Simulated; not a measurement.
**MoPd: the effect of functional**

Crystal: MoPd.

```
CELL_PARAMETERS angstrom
2.79390 0.00000 0.00000
-1.39695 2.41958 0.00000
0.00000 0.00000 4.56637
ATOMIC_POSITIONS crystal
Pd 0.33333 0.66667 0.00000
Mo 0.66667 0.33333 0.50000
```

The cell comes from a database or a generator and needn't be the stable form of this composition.

Alike in all runs:

| Quantity | Value |
| --- | --- |
| Program | unnamed code |
| Task | band structure |
| Potentials or basis | all-electron LAPW, scalar-relativistic |
| Cutoff | 258 eV (chosen from the basis error) |
| Basis error allowed | 0.001 eV/atom |
| k mesh | 11 × 11 × 6 |
| Occupations | fermi-dirac, width 0.05 eV |
| Spin | no spin polarisation |

```tsv
functional	pressure (GPa)
PBEsol	-10.5
LDA	-15.4
r2SCAN	?
```

Question: What does the run with functional r2SCAN give?

Answer: Pressure -6.3 GPa.

Wall time of the runs with 2 atoms in the input: LDA band structure, 61 s; PBEsol band structure, 63 s; r2SCAN band structure, 73 s. They ran on one thread of Arm Neoverse V1. This isn't a like-for-like benchmark. The hosts were shared with other jobs. The program was a development build.
